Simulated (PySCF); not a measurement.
# CdSi (triplet): spin, charge, geometry and surroundings

One physical setting of the base script is moved in each run, with the edits that it forces.

Computed with PySCF 2.14.0. Level: each script names its method and basis.

4 further runs of the same task are left out: 1 for a known fault of the program, 3 that didn't finish.

**1. Where the work starts**

CdSi (triplet): 2 atoms, charge 0, spin multiplicity 3.

Bond lengths: Cd1–Si2 2.515 Å.

**2. Base script**

input.py

```python
from pyscf import gto, dft

mol = gto.M(
    atom='Cd 0 0 0; Si 0 0 2.515',
    basis='def2-svpd',
    ecp={'Cd': 'def2-svpd'},
    charge=0,
    spin=2,
    verbose=4,
)
mf = dft.UKS(mol, xc='r2scan')
mf.kernel()
mf.dip_moment()
print('orbital energies (hartree):', [e[max(0, n-3):n+3].round(4) for e, n in zip(mf.mo_energy, mol.nelec)])
```

Started as:

```console
$ OMP_NUM_THREADS=1 python input.py
```

The log of this run is left out.

In short: E(SCF) = -457.074662 Eh, 13 cycles, ⟨S²⟩ = 2.018, μ = 2.50 D.

The bond length is a typed value, not an optimised one. The triplet is typed in the script; nothing here shows that it is the ground state.

**3. Bond 2.44 Å**

Variant 1 changes bond length: 2.515 Å → 2.44 Å.

input.py, as its differences from that of step 2:

```diff
@@ -3,3 +3,3 @@
 mol = gto.M(
-    atom='Cd 0 0 0; Si 0 0 2.515',
+    atom='Cd 0 0 0; Si 0 0 2.44',
     basis='def2-svpd',
```

Started as:

```console
$ OMP_NUM_THREADS=1 python input.py
```

Output:

```text
PySCF version 2.14.0

[INPUT] verbose = 4
[INPUT] num. atoms = 2
[INPUT] num. electrons = 34
[INPUT] charge = 0
[INPUT] spin (= nelec alpha-beta = 2S) = 2
[INPUT] symmetry False subgroup None
[INPUT] Mole.unit = angstrom
[INPUT] Symbol           X                Y                Z      unit          X                Y                Z       unit  Magmom
[INPUT]  1 Cd     0.000000000000   0.000000000000   0.000000000000 AA    0.000000000000   0.000000000000   0.000000000000 Bohr   0.0
[INPUT]  2 Si     0.000000000000   0.000000000000   2.440000000000 AA    0.000000000000   0.000000000000   4.610931743939 Bohr   0.0

nuclear repulsion = 60.7252537121312
number of shells = 22
number of NR pGTOs = 102
number of NR cGTOs = 58
basis = def2-svpd
ecp = {'Cd': 'def2-svpd'}

******** <class 'pyscf.dft.uks.UKS'> ********
method = UKS
initial guess = minao
damping factor = 0
level_shift factor = 0
DIIS = <class 'pyscf.scf.diis.CDIIS'>
diis_start_cycle = 1
diis_space = 8
diis_damp = 0
SCF conv_tol = 1e-09
SCF conv_tol_grad = None
SCF max_cycles = 50
direct_scf = True
direct_scf_tol = 1e-13
number electrons alpha = 18  beta = 16
XC library pyscf.dft.libxc version 7.0.0
    S. Lehtola, C. Steigemann, M. J.T. Oliveira, and M. A.L. Marques.,  SoftwareX 7, 1–5 (2018)
XC functionals = r2scan
    J. W. Furness, A. D. Kaplan, J. Ning, J. P. Perdew, and J. Sun.,  J. Phys. Chem. Lett. 11, 8208-8215 (2020)
    J. W. Furness, A. D. Kaplan, J. Ning, J. P. Perdew, and J. Sun.,  J. Phys. Chem. Lett. 11, 9248-9248 (2020)
    J. W. Furness, A. D. Kaplan, J. Ning, J. P. Perdew, and J. Sun.,  J. Phys. Chem. Lett. 11, 8208-8215 (2020)
    J. W. Furness, A. D. Kaplan, J. Ning, J. P. Perdew, and J. Sun.,  J. Phys. Chem. Lett. 11, 9248-9248 (2020)
radial grids:
    Treutler-Ahlrichs [JCP 102, 346 (1995); DOI:10.1063/1.469408] (M4) radial grids

becke partition: Becke, JCP 88, 2547 (1988); DOI:10.1063/1.454033
pruning grids: <function nwchem_prune>
grids dens level: 3
symmetrized grids: False
atomic radii adjust function: <function treutler_atomic_radii_adjust>
small_rho_cutoff = 0
Set gradient conv threshold to 3.16228e-05
tot grids = 41576
init E= -443.081989222083
[... the frontier-level lines of each cycle are left out ...]

cycle= 1 E= -454.784942579871  delta_E= -11.7  |g|= 1.69  |ddm|= 4.17
cycle= 2 E= -413.415661336477  delta_E= 41.4  |g|= 4.72  |ddm|= 24.6
cycle= 3 E= -456.941731970936  delta_E= -43.5  |g|= 0.435  |ddm|= 24.2
cycle= 4 E= -457.048297515023  delta_E= -0.107  |g|= 0.171  |ddm|= 0.844
cycle= 5 E= -457.050106233058  delta_E= -0.00181  |g|= 0.181  |ddm|= 0.538
cycle= 6 E= -457.073181315932  delta_E= -0.0231  |g|= 0.0212  |ddm|= 0.317
cycle= 7 E= -457.073640650987  delta_E= -0.000459  |g|= 0.00722  |ddm|= 0.0592
cycle= 8 E= -457.073707603117  delta_E= -6.7e-05  |g|= 0.00356  |ddm|= 0.0265
cycle= 9 E= -457.073728420761  delta_E= -2.08e-05  |g|= 0.000758  |ddm|= 0.0117
cycle= 10 E= -457.073732750525  delta_E= -4.33e-06  |g|= 0.000448  |ddm|= 0.00682
cycle= 11 E= -457.073735727949  delta_E= -2.98e-06  |g|= 0.000129  |ddm|= 0.00916
cycle= 12 E= -457.073735863333  delta_E= -1.35e-07  |g|= 3.22e-05  |ddm|= 0.00219
cycle= 13 E= -457.073735864199  delta_E= -8.66e-10  |g|= 3.89e-06  |ddm|= 0.000114
Extra cycle  E= -457.073735864188  delta_E= 1.02e-11  |g|= 5.68e-06  |ddm|= 2.19e-05
converged SCF energy = -457.073735864188  <S^2> = 2.0165737  2S+1 = 3.0110289
Dipole moment(X, Y, Z, Debye): -0.00000,  0.00000, -2.49141
orbital energies (hartree): [array([-0.2464, -0.1722, -0.1722, -0.1244, -0.0309, -0.0309]), array([-0.4832, -0.3611, -0.2307, -0.1156, -0.0924, -0.0924])]
```

Wall time 4.2 s (1 thread of Intel Xeon 6975P-C, shared host).

This run: E(SCF) = -457.073736 Eh (+0.0252 eV from the base), 13 cycles, ⟨S²⟩ = 2.017, μ = 2.49 D.

**4. Bond 2.213 Å**

Variant 2 changes bond length: 2.515 Å → 2.213 Å.

input.py, as its differences from that of step 2:

```diff
@@ -3,3 +3,3 @@
 mol = gto.M(
-    atom='Cd 0 0 0; Si 0 0 2.515',
+    atom='Cd 0 0 0; Si 0 0 2.213',
     basis='def2-svpd',
```

Started as:

```console
$ OMP_NUM_THREADS=1 python input.py
```

Output:

```text
PySCF version 2.14.0

[INPUT] verbose = 4
[INPUT] num. atoms = 2
[INPUT] num. electrons = 34
[INPUT] charge = 0
[INPUT] spin (= nelec alpha-beta = 2S) = 2
[INPUT] symmetry False subgroup None
[INPUT] Mole.unit = angstrom
[INPUT] Symbol           X                Y                Z      unit          X                Y                Z       unit  Magmom
[INPUT]  1 Cd     0.000000000000   0.000000000000   0.000000000000 AA    0.000000000000   0.000000000000   0.000000000000 Bohr   0.0
[INPUT]  2 Si     0.000000000000   0.000000000000   2.213000000000 AA    0.000000000000   0.000000000000   4.181963913662 Bohr   0.0

nuclear repulsion = 66.9541884580208
number of shells = 22
number of NR pGTOs = 102
number of NR cGTOs = 58
basis = def2-svpd
ecp = {'Cd': 'def2-svpd'}

******** <class 'pyscf.dft.uks.UKS'> ********
method = UKS
initial guess = minao
damping factor = 0
level_shift factor = 0
DIIS = <class 'pyscf.scf.diis.CDIIS'>
diis_start_cycle = 1
diis_space = 8
diis_damp = 0
SCF conv_tol = 1e-09
SCF conv_tol_grad = None
SCF max_cycles = 50
direct_scf = True
direct_scf_tol = 1e-13
number electrons alpha = 18  beta = 16
XC library pyscf.dft.libxc version 7.0.0
    S. Lehtola, C. Steigemann, M. J.T. Oliveira, and M. A.L. Marques.,  SoftwareX 7, 1–5 (2018)
XC functionals = r2scan
    J. W. Furness, A. D. Kaplan, J. Ning, J. P. Perdew, and J. Sun.,  J. Phys. Chem. Lett. 11, 8208-8215 (2020)
    J. W. Furness, A. D. Kaplan, J. Ning, J. P. Perdew, and J. Sun.,  J. Phys. Chem. Lett. 11, 9248-9248 (2020)
    J. W. Furness, A. D. Kaplan, J. Ning, J. P. Perdew, and J. Sun.,  J. Phys. Chem. Lett. 11, 8208-8215 (2020)
    J. W. Furness, A. D. Kaplan, J. Ning, J. P. Perdew, and J. Sun.,  J. Phys. Chem. Lett. 11, 9248-9248 (2020)
radial grids:
    Treutler-Ahlrichs [JCP 102, 346 (1995); DOI:10.1063/1.469408] (M4) radial grids

becke partition: Becke, JCP 88, 2547 (1988); DOI:10.1063/1.454033
pruning grids: <function nwchem_prune>
grids dens level: 3
symmetrized grids: False
atomic radii adjust function: <function treutler_atomic_radii_adjust>
small_rho_cutoff = 0
Set gradient conv threshold to 3.16228e-05
tot grids = 41576
init E= -443.165414408877
[... the frontier-level lines of each cycle are left out ...]

cycle= 1 E= -454.967842393615  delta_E= -11.8  |g|= 1.67  |ddm|= 4.55
cycle= 2 E= -415.667620716504  delta_E= 39.3  |g|= 4.83  |ddm|= 29.3
cycle= 3 E= -456.933043565707  delta_E= -41.3  |g|= 0.425  |ddm|= 28.9
cycle= 4 E= -457.055221744207  delta_E= -0.122  |g|= 0.0712  |ddm|= 0.966
cycle= 5 E= -457.055257136286  delta_E= -3.54e-05  |g|= 0.0836  |ddm|= 0.246
cycle= 6 E= -457.058800371503  delta_E= -0.00354  |g|= 0.0263  |ddm|= 0.145
cycle= 7 E= -457.059377366907  delta_E= -0.000577  |g|= 0.00564  |ddm|= 0.0566
cycle= 8 E= -457.05941634079  delta_E= -3.9e-05  |g|= 0.00251  |ddm|= 0.0212
cycle= 9 E= -457.059424845871  delta_E= -8.51e-06  |g|= 0.000414  |ddm|= 0.00812
cycle= 10 E= -457.059425613812  delta_E= -7.68e-07  |g|= 0.000207  |ddm|= 0.00321
cycle= 11 E= -457.059426114134  delta_E= -5e-07  |g|= 8.14e-05  |ddm|= 0.00316
cycle= 12 E= -457.059426203636  delta_E= -8.95e-08  |g|= 2.83e-05  |ddm|= 0.00176
cycle= 13 E= -457.059426204999  delta_E= -1.36e-09  |g|= 1.61e-06  |ddm|= 0.00018
cycle= 14 E= -457.059426205006  delta_E= -7.05e-12  |g|= 6.56e-07  |ddm|= 2.04e-05
Extra cycle  E= -457.059426205005  delta_E= 6.82e-13  |g|= 1.08e-06  |ddm|= 3.73e-06
converged SCF energy = -457.059426205005  <S^2> = 2.0122646  2S+1 = 3.0081653
Dipole moment(X, Y, Z, Debye):  0.00000,  0.00000, -2.41802
orbital energies (hartree): [array([-0.2449, -0.1784, -0.1784, -0.1185, -0.0254, -0.0254]), array([-0.4901, -0.3688, -0.227 , -0.1103, -0.1011, -0.1011])]
```

Run time: 4.5 s. Hardware: 1 thread of Intel Xeon 6975P-C, shared host; peak memory 0.24 GiB.

This run: E(SCF) = -457.059426 Eh (+0.4146 eV from the base), 14 cycles, ⟨S²⟩ = 2.012, μ = 2.42 D.

**5. Bond 2.59 Å**

Variant 3 changes bond length: 2.515 Å → 2.59 Å.

input.py, as its differences from that of step 2:

```diff
@@ -3,3 +3,3 @@
 mol = gto.M(
-    atom='Cd 0 0 0; Si 0 0 2.515',
+    atom='Cd 0 0 0; Si 0 0 2.59',
     basis='def2-svpd',
```

Started as:

```console
$ OMP_NUM_THREADS=1 python input.py
```

Output:

```text
PySCF version 2.14.0

[INPUT] verbose = 4
[INPUT] num. atoms = 2
[INPUT] num. electrons = 34
[INPUT] charge = 0
[INPUT] spin (= nelec alpha-beta = 2S) = 2
[INPUT] symmetry False subgroup None
[INPUT] Mole.unit = angstrom
[INPUT] Symbol           X                Y                Z      unit          X                Y                Z       unit  Magmom
[INPUT]  1 Cd     0.000000000000   0.000000000000   0.000000000000 AA    0.000000000000   0.000000000000   0.000000000000 Bohr   0.0
[INPUT]  2 Si     0.000000000000   0.000000000000   2.590000000000 AA    0.000000000000   0.000000000000   4.894390662624 Bohr   0.0

nuclear repulsion = 57.2083471264865
number of shells = 22
number of NR pGTOs = 102
number of NR cGTOs = 58
basis = def2-svpd
ecp = {'Cd': 'def2-svpd'}

******** <class 'pyscf.dft.uks.UKS'> ********
method = UKS
initial guess = minao
damping factor = 0
level_shift factor = 0
DIIS = <class 'pyscf.scf.diis.CDIIS'>
diis_start_cycle = 1
diis_space = 8
diis_damp = 0
SCF conv_tol = 1e-09
SCF conv_tol_grad = None
SCF max_cycles = 50
direct_scf = True
direct_scf_tol = 1e-13
number electrons alpha = 18  beta = 16
XC library pyscf.dft.libxc version 7.0.0
    S. Lehtola, C. Steigemann, M. J.T. Oliveira, and M. A.L. Marques.,  SoftwareX 7, 1–5 (2018)
XC functionals = r2scan
    J. W. Furness, A. D. Kaplan, J. Ning, J. P. Perdew, and J. Sun.,  J. Phys. Chem. Lett. 11, 8208-8215 (2020)
    J. W. Furness, A. D. Kaplan, J. Ning, J. P. Perdew, and J. Sun.,  J. Phys. Chem. Lett. 11, 9248-9248 (2020)
    J. W. Furness, A. D. Kaplan, J. Ning, J. P. Perdew, and J. Sun.,  J. Phys. Chem. Lett. 11, 8208-8215 (2020)
    J. W. Furness, A. D. Kaplan, J. Ning, J. P. Perdew, and J. Sun.,  J. Phys. Chem. Lett. 11, 9248-9248 (2020)
radial grids:
    Treutler-Ahlrichs [JCP 102, 346 (1995); DOI:10.1063/1.469408] (M4) radial grids

becke partition: Becke, JCP 88, 2547 (1988); DOI:10.1063/1.454033
pruning grids: <function nwchem_prune>
grids dens level: 3
symmetrized grids: False
atomic radii adjust function: <function treutler_atomic_radii_adjust>
small_rho_cutoff = 0
Set gradient conv threshold to 3.16228e-05
tot grids = 41576
init E= -443.043795087682
[... the frontier-level lines of each cycle are left out ...]

cycle= 1 E= -454.680424883333  delta_E= -11.6  |g|=  1.7  |ddm|=    4
cycle= 2 E= -412.087617693853  delta_E= 42.6  |g|= 4.69  |ddm|= 22.1
cycle= 3 E= -456.970501444577  delta_E= -44.9  |g|= 0.393  |ddm|= 21.7
cycle= 4 E= -457.010757776785  delta_E= -0.0403  |g|= 0.258  |ddm|= 0.777
cycle= 5 E= -457.059624396178  delta_E= -0.0489  |g|= 0.14  |ddm|= 0.637
cycle= 6 E= -457.07409139955  delta_E= -0.0145  |g|= 0.0178  |ddm|= 0.259
cycle= 7 E= -457.074411098912  delta_E= -0.00032  |g|= 0.00701  |ddm|= 0.0496
cycle= 8 E= -457.074451988794  delta_E= -4.09e-05  |g|= 0.00428  |ddm|= 0.0244
cycle= 9 E= -457.074484370934  delta_E= -3.24e-05  |g|= 0.000977  |ddm|= 0.0132
cycle= 10 E= -457.074491855415  delta_E= -7.48e-06  |g|= 0.000564  |ddm|= 0.00886
cycle= 11 E= -457.074496590613  delta_E= -4.74e-06  |g|= 0.000211  |ddm|= 0.0115
cycle= 12 E= -457.074496805157  delta_E= -2.15e-07  |g|= 1.79e-05  |ddm|= 0.00259
cycle= 13 E= -457.074496805814  delta_E= -6.58e-10  |g|= 8.39e-06  |ddm|= 0.000144
Extra cycle  E= -457.074496805538  delta_E= 2.76e-10  |g|= 2.01e-05  |ddm|= 5.59e-05
converged SCF energy = -457.074496805538  <S^2> = 2.0188506  2S+1 = 3.0125408
Dipole moment(X, Y, Z, Debye):  0.00000,  0.00000, -2.49079
orbital energies (hartree): [array([-0.2464, -0.1692, -0.1692, -0.1275, -0.0338, -0.0338]), array([-0.4804, -0.3561, -0.2329, -0.1177, -0.0875, -0.0875])]
```

It took 4.2 s on 1 thread of Intel Xeon 6975P-C, shared host; peak memory 0.24 GiB.

Result: E(SCF) = -457.074497 Eh (+0.0045 eV from the base), 13 cycles, ⟨S²⟩ = 2.019, μ = 2.49 D.

(Part 1 of 2 ends here.)
